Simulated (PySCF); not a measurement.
# SnH₄: fields and orbitals, part 3 of 3

For SnH₄, the scripts below analyse its density (charges, bond critical points, surface potential), see where an electron leaves and enters and measure its response to a uniform field.

PySCF 2.14.0; Gaussian basis, gas phase.

## 5. Response to an electric field (PBE/def2-tzvp)

Contents of input.py:

```python
import numpy as np
from pyscf import gto, scf, dft
from pyscf.scf import atom_ks, atom_hf
from scipy.linalg import block_diag

def solve(mol, dm0=None, hcore=None):
    mf = (dft.UKS if mol.spin else dft.RKS)(mol, xc='pbe')
    mf.grids.level = 3
    mf = mf.density_fit(auxbasis='def2-universal-jkfit')
    mf.conv_tol, mf.max_cycle = 1e-8, 80
    if hcore is not None:
        mf.get_hcore = lambda *args: hcore
    mf.kernel(dm0)
    if not mf.converged:
        mf = mf.newton().run(mf.mo_coeff, mf.mo_occ, max_cycle=30)
    assert mf.converged, 'SCF not converged'
    return mf

mol = gto.M(atom='''
Sn    -0.00001     0.00000     0.00000
H     -0.94602    -1.24362    -0.49295
H     -0.94602     1.24363     0.49295
H      0.94620    -0.49301     1.24346
H      0.94620     0.49302    -1.24346
''', basis='def2-tzvp', ecp={'Sn': 'def2-tzvp'}, charge=0, spin=0, verbose=4)
field = np.array([0.004, 0.0, 0.0])  # atomic units
mol.set_common_orig(mol.atom_charges() @ mol.atom_coords() / mol.atom_charges().sum())
mf = solve(mol)
out = dict(dm0=mf.make_rdm1(), d0=mf.dip_moment(unit='AU'), e0=mf.e_tot)
for name, sign in (('p', 1), ('m', -1)):
    h = mf.get_hcore() + sign * np.einsum('x,xij->ij', field, mol.intor('int1e_r'))
    mi = solve(mol, mf.make_rdm1(), h)
    out.update({'dm' + name: mi.make_rdm1(), 'd' + name: mi.dip_moment(unit='AU'), 'e' + name: mi.e_tot})
# spherically averaged free atoms, for the promolecule
atom_ks.AtomSphAverageRKS.init_guess_by_vsap = lambda self, mol=None: self.init_guess_by_minao(mol)  # core potentials
atm = atom_ks.get_atm_nrks(mol, xc='pbe')
pro = block_diag(*[(atm[a[0]][2] * atm[a[0]][3]) @ atm[a[0]][2].T for a in mol._atom])
np.savez('result.npz', pro=pro, **out)
```

Started as:

```sh
> OMP_NUM_THREADS=1 python input.py
```

The log of the run:

```text
[ENV] PYSCF_TMPDIR <dir>
[ENV] PYSCF_MAX_MEMORY 2200
[INPUT] verbose = 4
[INPUT] num. atoms = 5
[INPUT] num. electrons = 26
[INPUT] charge = 0
[INPUT] spin (= nelec alpha-beta = 2S) = 0
[INPUT] symmetry False subgroup None
[INPUT] Mole.unit = angstrom
[INPUT] Symbol           X                Y                Z      unit          X                Y                Z       unit  Magmom
[INPUT]  1 Sn    -0.000010000000   0.000000000000   0.000000000000 AA   -0.000018897261   0.000000000000   0.000000000000 Bohr   0.0
[INPUT]  2 H     -0.946020000000  -1.243620000000  -0.492950000000 AA   -1.787718708361  -2.350101203032  -0.931540493104 Bohr   0.0
[INPUT]  3 H     -0.946020000000   1.243630000000   0.492950000000 AA   -1.787718708361   2.350120100293   0.931540493104 Bohr   0.0
[INPUT]  4 H      0.946200000000  -0.493010000000   1.243460000000 AA    1.788058859063  -0.931653876672   2.349798846852 Bohr   0.0
[INPUT]  5 H      0.946200000000   0.493020000000  -1.243460000000 AA    1.788058859063   0.931672773933  -2.349798846852 Bohr   0.0

nuclear repulsion = 29.6082245834535
number of shells = 32
number of NR pGTOs = 123
number of NR cGTOs = 74
basis = def2-tzvp
ecp = {'Sn': 'def2-tzvp'}

******** <class 'pyscf.df.df_jk.DFRKS'> ********
method = DFRKS
initial guess = minao
damping factor = 0
level_shift factor = 0
DIIS = <class 'pyscf.scf.diis.CDIIS'>
diis_start_cycle = 1
diis_space = 8
diis_damp = 0
SCF conv_tol = 1e-08
SCF conv_tol_grad = None
SCF max_cycles = 80
direct_scf = False
XC library pyscf.dft.libxc version 7.0.0
    S. Lehtola, C. Steigemann, M. J.T. Oliveira, and M. A.L. Marques.,  SoftwareX 7, 1–5 (2018)
XC functionals = pbe
    J. P. Perdew, K. Burke, and M. Ernzerhof.,  Phys. Rev. Lett. 77, 3865 (1996)
    J. P. Perdew, K. Burke, and M. Ernzerhof.,  Phys. Rev. Lett. 78, 1396 (1997)
    J. P. Perdew, K. Burke, and M. Ernzerhof.,  Phys. Rev. Lett. 77, 3865 (1996)
    J. P. Perdew, K. Burke, and M. Ernzerhof.,  Phys. Rev. Lett. 78, 1396 (1997)
radial grids:
    Treutler-Ahlrichs [JCP 102, 346 (1995); DOI:10.1063/1.469408] (M4) radial grids

becke partition: Becke, JCP 88, 2547 (1988); DOI:10.1063/1.454033
pruning grids: <function nwchem_prune at 0x7fca33583600>
grids dens level: 3
symmetrized grids: False
atomic radii adjust function: <function treutler_atomic_radii_adjust at 0x7fca33583ba0>
small_rho_cutoff = 0
Set gradient conv threshold to 0.0001
Initial guess from minao.
tot grids = 61192
init E= -179.822785056865
  HOMO = -0.810942884268677  LUMO = -0.435328446639553  gap/eV = 10.22099
cycle= 1 E= -215.197512249157  delta_E= -35.4  |g|= 2.83  |ddm|= 31.3
  HOMO = -0.0413608513840096  LUMO = 0.0999738059054991  gap/eV = 3.84591
cycle= 2 E= -211.379593264073  delta_E= 3.82  |g|= 6.35  |ddm|= 8.12
  HOMO = -0.281346752847219  LUMO = 0.0207887824722538  gap/eV = 8.22153
cycle= 3 E= -216.609896574208  delta_E= -5.23  |g|= 0.41  |ddm|= 3.41
  HOMO = -0.287572525164928  LUMO = 0.0114394171296882  gap/eV = 8.13653
cycle= 4 E= -216.640793138933  delta_E= -0.0309  |g|= 0.0415  |ddm|= 0.564
  HOMO = -0.293398787500496  LUMO = 0.00921334464762825  gap/eV = 8.23450
cycle= 5 E= -216.641394861496  delta_E= -0.000602  |g|= 0.0156  |ddm|= 0.0854
  HOMO = -0.294512159268678  LUMO = 0.00833782061105677  gap/eV = 8.24097
cycle= 6 E= -216.641462596349  delta_E= -6.77e-05  |g|= 0.000688  |ddm|= 0.028
  HOMO = -0.294179186834748  LUMO = 0.00853277841571166  gap/eV = 8.23721
cycle= 7 E= -216.641462818669  delta_E= -2.22e-07  |g|= 0.000107  |ddm|= 0.0016
  HOMO = -0.294208772344287  LUMO = 0.00851312005356912  gap/eV = 8.23748
cycle= 8 E= -216.641462823926  delta_E= -5.26e-09  |g|= 1.14e-05  |ddm|= 0.000263
  HOMO = -0.294209436741394  LUMO = 0.00851388916795518  gap/eV = 8.23752
Extra cycle  E= -216.641462823916  delta_E= 1.03e-11  |g|= 1.3e-05  |ddm|= 1.76e-05
converged SCF energy = -216.641462823916
Dipole moment(X, Y, Z, A.U.): -0.00020, -0.00001,  0.00000

******** <class 'pyscf.df.df_jk.DFRKS'> ********
method = DFRKS
initial guess = minao
damping factor = 0
level_shift factor = 0
DIIS = <class 'pyscf.scf.diis.CDIIS'>
diis_start_cycle = 1
diis_space = 8
diis_damp = 0
SCF conv_tol = 1e-08
SCF conv_tol_grad = None
SCF max_cycles = 80
direct_scf = False
XC library pyscf.dft.libxc version 7.0.0
    S. Lehtola, C. Steigemann, M. J.T. Oliveira, and M. A.L. Marques.,  SoftwareX 7, 1–5 (2018)
XC functionals = pbe
    J. P. Perdew, K. Burke, and M. Ernzerhof.,  Phys. Rev. Lett. 77, 3865 (1996)
    J. P. Perdew, K. Burke, and M. Ernzerhof.,  Phys. Rev. Lett. 78, 1396 (1997)
    J. P. Perdew, K. Burke, and M. Ernzerhof.,  Phys. Rev. Lett. 77, 3865 (1996)
    J. P. Perdew, K. Burke, and M. Ernzerhof.,  Phys. Rev. Lett. 78, 1396 (1997)
radial grids:
    Treutler-Ahlrichs [JCP 102, 346 (1995); DOI:10.1063/1.469408] (M4) radial grids

becke partition: Becke, JCP 88, 2547 (1988); DOI:10.1063/1.454033
pruning grids: <function nwchem_prune at 0x7fca33583600>
grids dens level: 3
symmetrized grids: False
atomic radii adjust function: <function treutler_atomic_radii_adjust at 0x7fca33583ba0>
small_rho_cutoff = 0
Overwritten attributes  get_hcore  of <class 'pyscf.df.df_jk.DFRKS'>
Set gradient conv threshold to 0.0001
tot grids = 61192
init E= -216.641462039848
  HOMO = -0.289589027043514  LUMO = 0.0049976181466318  gap/eV = 8.01611
cycle= 1 E= -216.641562602249  delta_E= -0.000101  |g|= 0.0254  |ddm|= 0.091
  HOMO = -0.293606067873686  LUMO = 0.00572939477445786  gap/eV = 8.14533
cycle= 2 E= -216.641499967437  delta_E= 6.26e-05  |g|= 0.0317  |ddm|= 0.0531
  HOMO = -0.292254993657398  LUMO = 0.00540364449182792  gap/eV = 8.09970
cycle= 3 E= -216.641780789743  delta_E= -0.000281  |g|= 0.00121  |ddm|= 0.0255
  HOMO = -0.292083623543379  LUMO = 0.00539817580464227  gap/eV = 8.09489
cycle= 4 E= -216.641781546762  delta_E= -7.57e-07  |g|= 0.000133  |ddm|= 0.00216
  HOMO = -0.292106408115897  LUMO = 0.00539025102676612  gap/eV = 8.09530
cycle= 5 E= -216.641781553229  delta_E= -6.47e-09  |g|= 1.56e-05  |ddm|= 0.000211
  HOMO = -0.292101884544836  LUMO = 0.00539127841556635  gap/eV = 8.09520
Extra cycle  E= -216.641781553259  delta_E= -2.94e-11  |g|= 1.36e-05  |ddm|= 4.85e-05
converged SCF energy = -216.641781553259
Dipole moment(X, Y, Z, A.U.):  0.15958, -0.00001, -0.00000

******** <class 'pyscf.df.df_jk.DFRKS'> ********
method = DFRKS
initial guess = minao
damping factor = 0
level_shift factor = 0
DIIS = <class 'pyscf.scf.diis.CDIIS'>
diis_start_cycle = 1
diis_space = 8
diis_damp = 0
SCF conv_tol = 1e-08
SCF conv_tol_grad = None
SCF max_cycles = 80
direct_scf = False
XC library pyscf.dft.libxc version 7.0.0
    S. Lehtola, C. Steigemann, M. J.T. Oliveira, and M. A.L. Marques.,  SoftwareX 7, 1–5 (2018)
XC functionals = pbe
    J. P. Perdew, K. Burke, and M. Ernzerhof.,  Phys. Rev. Lett. 77, 3865 (1996)
    J. P. Perdew, K. Burke, and M. Ernzerhof.,  Phys. Rev. Lett. 78, 1396 (1997)
    J. P. Perdew, K. Burke, and M. Ernzerhof.,  Phys. Rev. Lett. 77, 3865 (1996)
    J. P. Perdew, K. Burke, and M. Ernzerhof.,  Phys. Rev. Lett. 78, 1396 (1997)
radial grids:
    Treutler-Ahlrichs [JCP 102, 346 (1995); DOI:10.1063/1.469408] (M4) radial grids

becke partition: Becke, JCP 88, 2547 (1988); DOI:10.1063/1.454033
pruning grids: <function nwchem_prune at 0x7fca33583600>
grids dens level: 3
symmetrized grids: False
atomic radii adjust function: <function treutler_atomic_radii_adjust at 0x7fca33583ba0>
small_rho_cutoff = 0
Set gradient conv threshold to 0.0001
tot grids = 61192
init E= -216.641463607986
  HOMO = -0.289612340546414  LUMO = 0.00501406654797649  gap/eV = 8.01719
cycle= 1 E= -216.641564285809  delta_E= -0.000101  |g|= 0.0253  |ddm|= 0.0909
  HOMO = -0.293588946406317  LUMO = 0.00574562773794714  gap/eV = 8.14531
cycle= 2 E= -216.641501804139  delta_E= 6.25e-05  |g|= 0.0317  |ddm|= 0.0531
  HOMO = -0.292275724300258  LUMO = 0.00542006804310172  gap/eV = 8.10072
cycle= 3 E= -216.641782051394  delta_E= -0.00028  |g|= 0.00121  |ddm|= 0.0255
  HOMO = -0.292104446029642  LUMO = 0.00541455440619173  gap/eV = 8.09590
cycle= 4 E= -216.641782808143  delta_E= -7.57e-07  |g|= 0.000133  |ddm|= 0.00216
  HOMO = -0.292127199805992  LUMO = 0.00540665056197136  gap/eV = 8.09631
cycle= 5 E= -216.641782814611  delta_E= -6.47e-09  |g|= 1.55e-05  |ddm|= 0.000211
  HOMO = -0.292122697281106  LUMO = 0.00540766239187487  gap/eV = 8.09621
Extra cycle  E= -216.641782814641  delta_E= -2.96e-11  |g|= 1.35e-05  |ddm|= 4.83e-05
converged SCF energy = -216.641782814641
Dipole moment(X, Y, Z, A.U.): -0.15989, -0.00001,  0.00000
Spherically averaged atomic KS for {'Sn', 'H'}

******** <class 'pyscf.scf.atom_ks.AtomSphAverageRKS'> ********
method = AtomSphAverageRKS
initial guess = vsap
damping factor = 0
level_shift factor = 0
diis_start_cycle = 1
diis_space = 12
SCF conv_tol = 1e-09
SCF conv_tol_grad = None
SCF max_cycles = 50
direct_scf = True
direct_scf_tol = 1e-13
XC library pyscf.dft.libxc version 7.0.0
    S. Lehtola, C. Steigemann, M. J.T. Oliveira, and M. A.L. Marques.,  SoftwareX 7, 1–5 (2018)
XC functionals = pbe
    J. P. Perdew, K. Burke, and M. Ernzerhof.,  Phys. Rev. Lett. 77, 3865 (1996)
    J. P. Perdew, K. Burke, and M. Ernzerhof.,  Phys. Rev. Lett. 78, 1396 (1997)
    J. P. Perdew, K. Burke, and M. Ernzerhof.,  Phys. Rev. Lett. 77, 3865 (1996)
    J. P. Perdew, K. Burke, and M. Ernzerhof.,  Phys. Rev. Lett. 78, 1396 (1997)
radial grids:
    Treutler-Ahlrichs [JCP 102, 346 (1995); DOI:10.1063/1.469408] (M4) radial grids

becke partition: Becke, JCP 88, 2547 (1988); DOI:10.1063/1.454033
pruning grids: <function nwchem_prune at 0x7fca33583600>
grids dens level: 3
symmetrized grids: False
atomic radii adjust function: <function treutler_atomic_radii_adjust at 0x7fca33583ba0>
User specified grid scheme (100, 434)
small_rho_cutoff = 0
Set gradient conv threshold to 3.16228e-05
tot grids = 22968
init E= -148.085805476109
cycle= 1 E= -183.666320111774  delta_E= -35.6  |g|=    0  |ddm|= 29.7
cycle= 2 E= -183.042565637109  delta_E= 0.624  |g|=    0  |ddm|= 7.94
cycle= 3 E= -184.610519040734  delta_E= -1.57  |g|=    0  |ddm|= 3.12
cycle= 4 E= -184.610322232875  delta_E= 0.000197  |g|=    0  |ddm|= 0.561
cycle= 5 E= -184.617021977089  delta_E= -0.0067  |g|=    0  |ddm|= 0.304
cycle= 6 E= -184.617023089604  delta_E= -1.11e-06  |g|=    0  |ddm|= 0.00666
cycle= 7 E= -184.617023289439  delta_E= -2e-07  |g|=    0  |ddm|= 0.00374
cycle= 8 E= -184.617023579054  delta_E= -2.9e-07  |g|=    0  |ddm|= 0.00239
cycle= 9 E= -184.617023578247  delta_E= 8.07e-10  |g|=    0  |ddm|= 0.00111
Extra cycle  E= -184.617023576792  delta_E= 1.45e-09  |g|=    0  |ddm|= 0.00108
Atomic HF for atom  Sn  converged. SCF energy = -184.617023576792

******** <class 'pyscf.scf.atom_ks.AtomSphAverageRKS'> ********
method = AtomSphAverageRKS
initial guess = vsap
damping factor = 0
level_shift factor = 0
diis_start_cycle = 1
diis_space = 12
SCF conv_tol = 1e-09
SCF conv_tol_grad = None
SCF max_cycles = 50
direct_scf = True
direct_scf_tol = 1e-13
XC library pyscf.dft.libxc version 7.0.0
    S. Lehtola, C. Steigemann, M. J.T. Oliveira, and M. A.L. Marques.,  SoftwareX 7, 1–5 (2018)
XC functionals = pbe
    J. P. Perdew, K. Burke, and M. Ernzerhof.,  Phys. Rev. Lett. 77, 3865 (1996)
    J. P. Perdew, K. Burke, and M. Ernzerhof.,  Phys. Rev. Lett. 78, 1396 (1997)
    J. P. Perdew, K. Burke, and M. Ernzerhof.,  Phys. Rev. Lett. 77, 3865 (1996)
    J. P. Perdew, K. Burke, and M. Ernzerhof.,  Phys. Rev. Lett. 78, 1396 (1997)
radial grids:
    Treutler-Ahlrichs [JCP 102, 346 (1995); DOI:10.1063/1.469408] (M4) radial grids

becke partition: Becke, JCP 88, 2547 (1988); DOI:10.1063/1.454033
pruning grids: <function nwchem_prune at 0x7fca33583600>
grids dens level: 3
symmetrized grids: False
atomic radii adjust function: <function treutler_atomic_radii_adjust at 0x7fca33583ba0>
User specified grid scheme (100, 434)
small_rho_cutoff = 0
Set gradient conv threshold to 3.16228e-05
tot grids = 26240
init E= 29.1627741542818
cycle= 1 E= 29.1503809634477  delta_E= -0.0124  |g|=    0  |ddm|= 0.233
cycle= 2 E= 29.1498839595645  delta_E= -0.000497  |g|=    0  |ddm|= 0.0629
cycle= 3 E= 29.1498668239646  delta_E= -1.71e-05  |g|=    0  |ddm|= 0.0111
cycle= 4 E= 29.1498662043441  delta_E= -6.2e-07  |g|=    0  |ddm|= 0.00214
cycle= 5 E= 29.1498661821207  delta_E= -2.22e-08  |g|=    0  |ddm|= 0.000404
cycle= 6 E= 29.1498661813223  delta_E= -7.98e-10  |g|=    0  |ddm|= 7.67e-05
Extra cycle  E= 29.1498661812936  delta_E= -2.87e-11  |g|=    0  |ddm|= 1.45e-05
Atomic HF for atom  H  converged. SCF energy = 29.1498661812936
```

Wall time 11 s (1 thread of Intel Xeon Platinum 8259CL at 2.50GHz (Skylake/Cascade Lake), shared host); peak memory 0.29 GiB.

## 6. Post-processing

Change of the density in a field of 0.21 V/Å.

The induced dipole is 0.41 D (along the field); α along this axis, from the fields in both directions, is 40 bohr³ (5.9 Å³).

Electrons gather most on H2 and H3 alike (Hirshfeld charge changes by −0.008 e) and leave H4 and H5 alike most (+0.008 e); 0.038 electrons are displaced in all.

## 7. Results

The summary covers parts 1 to 3.

| quantity | value |
| --- | --- |
| dipole moment (PBE/def2-tzvp) | 0.00 D |
| HOMO, LUMO (PBE/def2-tzvp) | -8.01, 0.23 eV |
| polarisability along the field (PBE/def2-tzvp) | 39.9 bohr³ |

What this shows: At PBE/def2-tzvp: The highest Hirshfeld charge is on Sn1 (+0.35 e), the lowest on H2, H3, H4 and H5 (−0.09 e). All values hold at the given geometry, in the gas phase.
